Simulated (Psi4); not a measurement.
# CH2Br2 (dibromomethane): B3LYP/def2-SVPD

Aim: the vertical ionisation energy of CH2Br2 (dibromomethane) at B3LYP/def2-SVPD, from 2 runs. 

The calculation is run with Psi4 1.11.

2 further runs of the same task are left out: 2 set aside as unsound or not needed. Runs told in other sessions of the task aren't counted.

**Experimental background.**

From NIST CCCBDB, for the gas: dipole moment 1.43 D.

The results are compared with them further down.

### 1 The system as given

The species is CH2Br2 (5 atoms), meant as a singlet with charge 0. As SMILES, `BrCBr`. The shape is that of a PBE0-D4/def2-TZVP optimisation.

Bond lengths: Br1–C2 1.922 Å, C2–Br3 1.922 Å, C2–H4 1.084 Å, C2–H5 1.084 Å. Angles: Br1–C2–Br3 113.8°, Br1–C2–H4 107.8°, Br1–C2–H5 107.8°, Br3–C2–H4 107.8°, Br3–C2–H5 107.8°, H4–C2–H5 112.1°.

### 2 The energy at B3LYP/def2-SVPD

Contents of ch2br2.xyz:

```xyz
5
CH2Br2
Br    -0.582370    -0.873340     1.500320
C     -0.105050     0.124070    -0.071970
Br     1.613500    -0.344140    -0.794330
H     -0.075830     1.173320     0.198040
H     -0.850250    -0.079900    -0.832070
```

Contents of run.py:

```python
import numpy as np
from ase.calculators.psi4 import Psi4
from ase.io import read

mol = read('ch2br2.xyz')
calc = Psi4(atoms=mol, method='b3lyp', basis='def2-SVPD', memory='2200MB', num_threads=1, charge=0, multiplicity=1, label='ch2br2')
calc.psi4.set_options({'puream': True, 'e_convergence': 1e-09, 'd_convergence': 1e-08, 'scf_type': 'pk', 'dft_radial_points': 99, 'dft_spherical_points': 590})
mol.calc = calc

print(f'energy: {mol.get_potential_energy():.6f} eV')
```

Run with:

```bash
python run.py
```

ch2br2.dat, shortened:

```text
[...]
  Running in c1 symmetry.
[...]
  Nuclear repulsion =  353.005280586444883
[...]
  Multiplicity = 1
[...]
  Nalpha       = 39
  Nbeta        = 39
[...]
    Number of basis functions: 118
[...]
   @RKS iter   1: -5186.45102166449487   -2.46886e+00   1.61964e-02 ADIIS/DIIS
[...]
   @RKS iter  10: -5187.02353504254552   -1.09139e-11   3.25009e-09 DIIS
[...]
    Orbital Energies [Eh]
    ---------------------
    Doubly Occupied:
       1A   -482.812176     2A   -482.812157     3A    -62.492703
       4A    -62.492688     5A    -56.325370     6A    -56.325355
       7A    -56.321555     8A    -56.321547     9A    -56.321429
      10A    -56.321420    11A    -10.300265    12A     -8.710306
      13A     -8.710290    14A     -6.544112    15A     -6.544103
      16A     -6.530794    17A     -6.530785    18A     -6.530332
      19A     -6.530323    20A     -2.658321    21A     -2.658302
      22A     -2.654631    23A     -2.654615    24A     -2.654263
      25A     -2.654253    26A     -2.643744    27A     -2.643742
      28A     -2.643735    29A     -2.643733    30A     -0.861736
      31A     -0.787821    32A     -0.661293    33A     -0.495213
      34A     -0.446126    35A     -0.426686    36A     -0.313703
[...]
  @RKS Final Energy: -5187.02353504254552
   => Energetics <=
    Nuclear Repulsion Energy =            353.0052805864448828
    One-Electron Energy =               -7919.7134861857730357
    Two-Electron Energy =                2531.5383541615215108
    DFT Exchange-Correlation Energy =    -151.8536836047390750
    Empirical Dispersion Energy =           0.0000000000000000
    VV10 Nonlocal Energy =                  0.0000000000000000
    Total Energy =                      -5187.0235350425446086
[...]
 Multipole Moments:
 ------------------------------------------------------------------------------------
     Multipole            Electronic (a.u.)      Nuclear  (a.u.)        Total (a.u.)
 ------------------------------------------------------------------------------------
 L = 1.  Multiply by 2.5417464519 to convert [e a0] to [Debye]
 Dipole X            :          2.3225351           -2.6558432           -0.3333080
 Dipole Y            :         -2.7421783            3.1358289            0.3936507
 Dipole Z            :          1.5900675           -1.8184034           -0.2283359
 Magnitude           :                                                    0.5640854
[...]
```

The script printed:

```text
energy: -141146.099730 eV
```

It took 21 s on 1 thread of Intel Xeon Platinum 8375C at 2.90GHz (Ice Lake), shared host; peak memory 0.73 GiB.

### 3 The doublet cation: energy and gradient at UB3LYP/def2-SVPD

Contents of input.json:

```json
{
 "schema_name": "qcschema_input",
 "schema_version": 1,
 "molecule": {
  "schema_name": "qcschema_molecule",
  "schema_version": 2,
  "symbols": ["Br", "C", "Br", "H", "H"],
  "geometry": [-1.1005198, -1.65037341, 2.8351939, -0.19851573, 0.23445832, -0.13600359, 3.0490731, -0.65033035, -1.50106615, -0.14329793, 2.21725346, 0.37424136, -1.60673964, -0.15098912, -1.57238442],
  "molecular_charge": 1,
  "molecular_multiplicity": 2,
  "fix_symmetry": "c1",
  "fix_com": true,
  "fix_orientation": true
 },
 "driver": "gradient",
 "model": {
  "method": "b3lyp",
  "basis": "def2-SVPD"
 },
 "keywords": {
  "reference": "uks",
  "puream": true,
  "e_convergence": 1e-09,
  "d_convergence": 1e-08,
  "scf_type": "pk",
  "dft_radial_points": 99,
  "dft_spherical_points": 590,
  "maxiter": 100
 }
}
```

Run with:

```bash
psi4 --qcschema input.json -n 1 --memory 2200MB
```

stdout, shortened:

```text
[...]
  Running in c1 symmetry.
[...]
  Nuclear repulsion =  353.005280983519356
[...]
  Multiplicity = 2
[...]
  Nalpha       = 39
  Nbeta        = 38
[...]
    Number of basis functions: 118
[...]
   @UKS iter   1: -5186.18382163580100   -2.20166e+00   1.54308e-02 DIIS/ADIIS
[...]
   @UKS iter  12: -5186.64111723592669   -5.36602e-11   8.59806e-09 DIIS
[...]
   @S^2 Observed:                7.547526853E-01
[...]
  @UKS Final Energy: -5186.64111723592669
   => Energetics <=
    Nuclear Repulsion Energy =            353.0052809835193557
    One-Electron Energy =               -7899.4014984187660957
    Two-Electron Energy =                2511.3479841099760961
    DFT Exchange-Correlation Energy =    -151.5928839106566670
    Empirical Dispersion Energy =           0.0000000000000000
    VV10 Nonlocal Energy =                  0.0000000000000000
    Total Energy =                      -5186.6411172359266857
  UHF NO Occupations:
  HONO-2 :   37  A 1.9997827
  HONO-1 :   38  A 1.9981333
[...]
 Multipole Moments:
 ------------------------------------------------------------------------------------
     Multipole            Electronic (a.u.)      Nuclear  (a.u.)        Total (a.u.)
 ------------------------------------------------------------------------------------
 L = 1.  Multiply by 2.5417464519 to convert [e a0] to [Debye]
 Dipole X            :        -64.8289724           65.2582335            0.4292612
 Dipole Y            :         76.5447643          -77.0516173           -0.5068530
 Dipole Z            :        -44.3863838           44.6803067            0.2939229
 Magnitude           :                                                    0.7263304
[...]
  -Total Gradient:
     Atom            X                  Y                   Z
    ------   -----------------  -----------------  -----------------
       1       -0.012411789410     0.010123546556    -0.002984833244
       2        0.014324488428    -0.016899298706     0.009787098815
       3       -0.006050186814     0.011662767180    -0.009640361516
       4       -0.000716391995    -0.006963487609    -0.002288377176
       5        0.004863707623     0.002064860608     0.005133212300
[...]
```

The result, in JSON:

```text
{
 "driver": "gradient",
 "model": {
  "method": "b3lyp",
  "basis": "def2-SVPD"
 },
 "success": true,
 "return_result": [-0.01241178940994965, 0.010123546555562912, -0.0029848332438362213, 0.014324488427599272, -0.016899298705593313, 0.00978709881484277, -0.006050186814154673, 0.011662767180317286, -0.009640361516219144, -0.0007163919949996862, -0.006963487608561247, -0.0022883771757752497, 0.004863707623436853, 0.002064860607682073, 0.005133212299585493],
 "properties": {
  "calcinfo_nbasis": 118,
  "calcinfo_nmo": 118,
  "calcinfo_nalpha": 39,
  "calcinfo_nbeta": 38,
  "calcinfo_natom": 5,
  "nuclear_repulsion_energy": 353.00528098351936,
  "return_energy": -5186.641117235927,
  "return_gradient": [-0.01241178940994965, 0.010123546555562912, -0.0029848332438362213, 0.014324488427599272, -0.016899298705593313, 0.00978709881484277, -0.006050186814154673, 0.011662767180317286, -0.009640361516219144, -0.0007163919949996862, -0.006963487608561247, -0.0022883771757752497, 0.004863707623436853, 0.002064860607682073, 0.005133212299585493],
  "scf_one_electron_energy": -7899.401498418766,
  "scf_two_electron_energy": 2511.347984109976,
  "scf_xc_energy": -151.59288391065667,
  "scf_dipole_moment": [0.42926115300153356, -0.5068530225299384, 0.29392288316954307],
  "scf_total_energy": -5186.641117235927,
  "scf_total_gradient": [-0.01241178940994965, 0.010123546555562912, -0.0029848332438362213, 0.014324488427599272, -0.016899298705593313, 0.00978709881484277, -0.006050186814154673, 0.011662767180317286, -0.009640361516219144, -0.0007163919949996862, -0.006963487608561247, -0.0022883771757752497, 0.004863707623436853, 0.002064860607682073, 0.005133212299585493],
  "scf_iterations": 12
 }
}
```

Wall time 44 s (1 thread of Intel Xeon Platinum 8375C at 2.90GHz (Ice Lake), shared host); peak memory 0.7 GiB.

### 4 Outcome

Level: B3LYP/def2-SVPD.

```
                                          quantity           value
                      singlet CH2Br2: total energy  -5187.02354 Eh
                     singlet CH2Br2: dipole moment          1.43 D
                       singlet CH2Br2: HOMO energy        -7.96 eV
                       singlet CH2Br2: LUMO energy        -1.42 eV
                     singlet CH2Br2: HOMO–LUMO gap         6.55 eV
                      doublet cation: total energy  -5186.64112 Eh
doublet cation: HOMO energy (highest over α and β)       -14.30 eV
 doublet cation: LUMO energy (lowest over α and β)       -12.88 eV
                              doublet cation: ⟨S²⟩           0.755
          doublet cation: largest force on an atom      1.245 eV/Å
vertical ionisation energy (to the doublet cation)       10.406 eV
```

Removing an electron at fixed nuclei costs 10.41 eV (1004 kJ/mol). −ε(HOMO) before ionisation, 7.96 eV, is 2.44 eV below this ionisation energy. At B3LYP/def2-SVPD: Experiment gives 1.43 D for the dipole moment (NIST CCCBDB), so the computed value is within 0.01 D.
